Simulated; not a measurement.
# H₄InOP: one molecule under many settings, part 2 of 2

Gaussian basis; the settings change from run to run. Earlier steps stand in the parts before.

## 7. B2PLYP/x2c-TZVPPall

The input, in.yaml:

```yaml
crystal:
  periodic: [false, false, false]
  atoms:
    - {symbol: O, position_ang: [-1.844520, 0.146896, 0.079173]}
    - {symbol: P, position_ang: [-0.622820, -0.369954, -0.935491]}
    - {symbol: In, position_ang: [1.396882, 0.365878, 0.345930]}
    - {symbol: H, position_ang: [-2.634261, 0.311762, -0.441857]}
    - {symbol: H, position_ang: [-0.483656, -1.722147, -0.492232]}
    - {symbol: H, position_ang: [1.278244, 1.623236, 1.517978]}
    - {symbol: H, position_ang: [2.910131, -0.355671, -0.073501]}
basis:
  gaussian: {orbitals: x2c-TZVPPall}
hamiltonian: {xc: {name: B2PLYP}}
output: {forces: true}
```

Command:

```console
> dft run in.yaml --threads 2 --pin off --events-out ev --progress --plain --max-ram 4352MiB
```

The log of the run, cut to the lines that bear on the results:

```text
Functional definition: B2PLYP
  name "B2PLYP"
  cite "Grimme, J. Chem. Phys. 124, 034108 (2006) doi:10.1063/1.2148954"
  cite "Becke, Phys. Rev. A 38, 3098 (1988) doi:10.1103/PhysRevA.38.3098"
  cite "Lee, Yang & Parr, Phys. Rev. B 37, 785 (1988) doi:10.1103/PhysRevB.37.785"
[...]
1347 factors; integrals over basis functions are off by at most 7.1e-4 eV
[...]
mean field -171429.84963323 eV, -6299.9307746958 hartree, gradient 8.6e-6 eV, S^2 0.000000; 0 other end points of the search recorded, 0 dependent functions left out
24 core orbitals not correlated: weight in the atoms' cores, before any rotation towards them, 1.000 or more for the frozen orbitals, at most 0.000 for the correlated occupied ones
reference -171429.84980750 eV, -6299.9307810999 hartree; 14, 14 occupied and 151, 151 virtual orbitals, 1347 factors
second order -23.32372005 eV of doubles, -0.00000000 eV of singles
[...]
Total energy: -171436.14721191 eV, -6300.1622064436 hartree
Relativity: scalar
Atom 0 at    -1.844520     0.146896     0.079173 Å, force    -0.213259     0.094935     0.129721 eV/Å
Atom 1 at    -0.622820    -0.369954    -0.935491 Å, force     0.124438    -0.246103    -0.171086 eV/Å
Atom 2 at     1.396882     0.365878     0.345930 Å, force     0.102306     0.025868     0.075838 eV/Å
Atom 3 at    -2.634261     0.311762    -0.441857 Å, force     0.007506    -0.002016     0.025993 eV/Å
Atom 4 at    -0.483656    -1.722147    -0.492232 Å, force    -0.004897     0.126562    -0.043862 eV/Å
Atom 5 at     1.278244     1.623236     1.517978 Å, force     0.016067    -0.029270    -0.030824 eV/Å
Atom 6 at     2.910131    -0.355671    -0.073501 Å, force    -0.032161     0.030024     0.014220 eV/Å
Dipole moment:    -0.117383    -0.002326    -0.101125 e Å
```

Wall time 22 s (2 threads of Arm Neoverse V1, shared host); peak memory 0.63 GiB.

Largest force 0.325 eV/Å, dipole 0.74 D.

## 8. PBEsol/def2-mTZVP

This run has charge +1, multiplicity 2.

Changes to in.yaml since step 7:

```diff
@@ -11,4 +11,6 @@
 basis:
-  gaussian: {orbitals: x2c-TZVPPall}
-hamiltonian: {xc: {name: B2PLYP}}
+  gaussian: {orbitals: def2-mTZVP}
+total_charge: 1
+magnetization: {spin_polarized: true, initial_magnetization: 1}
+hamiltonian: {xc: {name: PBEsol}}
 output: {forces: true}
```

The command is unchanged.

The log of the run, cut to the lines that bear on the results:

```text
Functional definition: PBEsol
  name "PBEsol"
  cite "Perdew et al., Phys. Rev. Lett. 100, 136406 (2008) doi:10.1103/PhysRevLett.100.136406"
  cite "Perdew, Burke & Ernzerhof, Phys. Rev. Lett. 77, 3865 (1996) doi:10.1103/PhysRevLett.77.3865"
  parent pbesol
[...]
913 factors; their error is unknown
[...]
mean field -16531.05836388 eV, -607.5051897187 hartree, gradient 6.0e-5 eV, S^2 0.752423; 4 other end points of the search recorded, 0 dependent functions left out
[...]
reference -16531.05840906 eV, -607.5051913790 hartree; 24, 23 occupied and 70, 71 virtual orbitals, 913 factors
Total energy: -16531.05840906 eV, -607.5051913790 hartree
Atom 0 at    -1.844520     0.146896     0.079173 Å, force     1.589105    -0.817564    -0.685158 eV/Å
Atom 1 at    -0.622820    -0.369954    -0.935491 Å, force    -0.907642     0.268176     0.835249 eV/Å
Atom 2 at     1.396882     0.365878     0.345930 Å, force     1.630845     0.853988     0.547892 eV/Å
Atom 3 at    -2.634261     0.311762    -0.441857 Å, force    -1.318783     0.528959    -0.275748 eV/Å
Atom 4 at    -0.483656    -1.722147    -0.492232 Å, force    -0.169814    -0.437846    -0.100613 eV/Å
Atom 5 at     1.278244     1.623236     1.517978 Å, force    -0.526083    -0.060315    -0.049420 eV/Å
Atom 6 at     2.910131    -0.355671    -0.073501 Å, force    -0.297628    -0.335398    -0.272202 eV/Å
Dipole moment:    -0.584166    -0.224496    -0.434086 e Å
```

Run time: 4 s. Hardware: 2 threads of Arm Neoverse V1, shared host.

Largest force 1.921 eV/Å, ⟨S²⟩ 0.752.

## 9. r2SCAN50/def2-mTZVP

Options: the search for lower states set to light.

Changes to in.yaml since step 8:

```diff
@@ -12,5 +12,4 @@
   gaussian: {orbitals: def2-mTZVP}
-total_charge: 1
-magnetization: {spin_polarized: true, initial_magnetization: 1}
-hamiltonian: {xc: {name: PBEsol}}
+hamiltonian: {xc: {name: r2SCAN50}}
+scf: {lower_state_search: light}
 output: {forces: true}
```

The command is unchanged.

The log of the run, cut to the lines that bear on the results:

```text
Functional definition: r2SCAN50
  name "r2SCAN50"
  cite "Bursch, Neugebauer, Ehlert & Grimme, J. Chem. Phys. 156, 134105 (2022) doi:10.1063/5.0086040"
  cite "Furness, Kaplan, Ning, Perdew & Sun, J. Phys. Chem. Lett. 11, 8208 (2020) doi:10.1021/acs.jpclett.0c02405"
  cite "Furness, Kaplan, Ning, Perdew & Sun, J. Phys. Chem. Lett. 11, 9248 (2020) doi:10.1021/acs.jpclett.0c03077"
  parent r2scan
[...]
966 factors; integrals over basis functions are off by at most 9.6e-4 eV
[...]
mean field -16572.59212933 eV, -609.0315274463 hartree, gradient 9.6e-6 eV, S^2 0.000000; 0 other end points of the search recorded, 0 dependent functions left out
[...]
reference -16572.59213854 eV, -609.0315277851 hartree; 24, 24 occupied and 70, 70 virtual orbitals, 966 factors
Total energy: -16572.59213854 eV, -609.0315277851 hartree
Atom 0 at    -1.844520     0.146896     0.079173 Å, force    -0.234360     0.006950    -0.371015 eV/Å
Atom 1 at    -0.622820    -0.369954    -0.935491 Å, force     0.042366    -0.135783     0.223808 eV/Å
Atom 2 at     1.396882     0.365878     0.345930 Å, force     0.006837     0.070810    -0.004437 eV/Å
Atom 3 at    -2.634261     0.311762    -0.441857 Å, force     0.366515    -0.070785     0.277245 eV/Å
Atom 4 at    -0.483656    -1.722147    -0.492232 Å, force    -0.084554     0.180979    -0.082222 eV/Å
Atom 5 at     1.278244     1.623236     1.517978 Å, force     0.007928    -0.088629    -0.074532 eV/Å
Atom 6 at     2.910131    -0.355671    -0.073501 Å, force    -0.104732     0.036457     0.031154 eV/Å
Dipole moment:    -0.066234    -0.009684    -0.065283 e Å
```

Run time: 4.3 s. Hardware: 2 threads of Arm Neoverse V1, shared host.

Largest force 0.465 eV/Å, dipole 0.45 D.

## 10. r2SCAN0/def2-TZVP

Options: atoms shaken by 0.03 Å, finite nuclei, a point charge of 1.00 e beside it, D3(BJ) with three-body dispersion.

The input, in.yaml:

```yaml
crystal:
  periodic: [false, false, false]
  atoms:
    - {symbol: O, position_ang: [-1.884183, 0.141826, 0.083144]}
    - {symbol: P, position_ang: [-0.645371, -0.414376, -0.944901]}
    - {symbol: In, position_ang: [1.355548, 0.384966, 0.316075]}
    - {symbol: H, position_ang: [-2.631589, 0.352363, -0.393816]}
    - {symbol: H, position_ang: [-0.498237, -1.705106, -0.562032]}
    - {symbol: H, position_ang: [1.293037, 1.655223, 1.502368]}
    - {symbol: H, position_ang: [2.945295, -0.325644, -0.050655]}
basis:
  gaussian: {orbitals: def2-TZVP, nuclear_model: gaussian, point_charges: [{charge: 1.00, position_ang: [5.463, -0.866, 0.825]}]}
hamiltonian: {xc: {name: r2SCAN0}, dispersion: d3bjatm}
output: {forces: true}
```

Launched as before.

The log of the run, cut to the lines that bear on the results:

```text
Functional definition: r2SCAN0
  name "r2SCAN0"
  cite "Bursch, Neugebauer, Ehlert & Grimme, J. Chem. Phys. 156, 134105 (2022) doi:10.1063/5.0086040"
  cite "Furness, Kaplan, Ning, Perdew & Sun, J. Phys. Chem. Lett. 11, 8208 (2020) doi:10.1021/acs.jpclett.0c02405"
  cite "Furness, Kaplan, Ning, Perdew & Sun, J. Phys. Chem. Lett. 11, 9248 (2020) doi:10.1021/acs.jpclett.0c03077"
  parent r2scan
[...]
1090 factors; their error is unknown
[...]
mean field -16574.81394005 eV, -609.1131774843 hartree, gradient 2.2e-5 eV, S^2 0.000000; 0 other end points of the search recorded, 0 dependent functions left out
[...]
reference -16574.81395383 eV, -609.1131779910 hartree; 24, 24 occupied and 118, 118 virtual orbitals, 1090 factors
Total energy: -16574.85694316 eV, -609.1147578195 hartree
Atom 0 at    -1.884183     0.141826     0.083144 Å, force     3.583351    -1.324898     0.944436 eV/Å
Atom 1 at    -0.645371    -0.414376    -0.944901 Å, force    -1.025404     2.120198     0.014620 eV/Å
Atom 2 at     1.355548     0.384966     0.316075 Å, force    -0.413346     0.181973     0.236608 eV/Å
Atom 3 at    -2.631589     0.352363    -0.393816 Å, force    -2.275968     0.662313    -1.643462 eV/Å
Atom 4 at    -0.498237    -1.705106    -0.562032 Å, force     0.033518    -1.451024     0.641514 eV/Å
Atom 5 at     1.293037     1.655223     1.502368 Å, force     0.187874    -0.260216    -0.260931 eV/Å
Atom 6 at     2.945295    -0.325644    -0.050655 Å, force     0.388611    -0.041344     0.272286 eV/Å
Dipole moment:    -0.792288     0.089884    -0.199512 e Å
```

It took 6 s on 2 threads of Arm Neoverse V1, shared host; peak memory 0.32 GiB.

Largest force 3.935 eV/Å, dipole 3.95 D.

## 11. The runs in one table

```
               level  charge  multiplicity              geometry  functions  energy (eV)     time
      B97/def2-TZVPD       0             1               relaxed        175   -16574.505      9 s
  wB97X-V/def2-mTZVP       0             1               relaxed         94   -16572.357    8.5 s
wB97X-V/ANO-RCC-VTZP       0             3                shaken        188  -171439.522  2.2 min
     wB97/def2-TZVPP       0             1                shaken        179   -16575.978      6 s
  HSE06/ANO-RCC-VTZP       0             1                shaken        188  -171437.280     18 s
 B2PLYP/x2c-TZVPPall       0             1               relaxed        189  -171436.147     22 s
   PBEsol/def2-mTZVP       1             2               relaxed         94   -16531.058      4 s
 r2SCAN50/def2-mTZVP       0             1               relaxed         94   -16572.592    4.3 s
   r2SCAN0/def2-TZVP       0             1  shaken, point charge        142   -16574.857      6 s
```

## 12. Results

What follows sums up all 2 parts.

```
                                         quantity                          value
                                             runs                              9
                                         quickest         PBEsol/def2-mTZVP, 4 s
                                          slowest  wB97X-V/ANO-RCC-VTZP, 2.2 min
spread of total energies, same state and geometry                    154863.8 eV
                  dipole, same state and geometry                 0.39 to 0.74 D
```

What this shows: Run time spans a factor of 32, from PBEsol/def2-mTZVP to wB97X-V/ANO-RCC-VTZP. The jobs differ in tasks and options as well as level. Total energies at one charge and spin differ by 154864 eV between levels, so only differences within one level mean anything. Some of these runs are scalar-relativistic and others not, which shifts the totals of all-electron atoms past neon by eV; core potentials, where a basis has them, take the core out of the total altogether. At the PBE0-D4/def2-TZVP geometry and in the same state, runs without warnings or point charges leave forces up to 0.57 eV/Å (wB97X-V/def2-mTZVP), against 6.2 eV/Å where the atoms were moved. At that geometry and state the dipole changes by 91 % between the lowest and highest value.
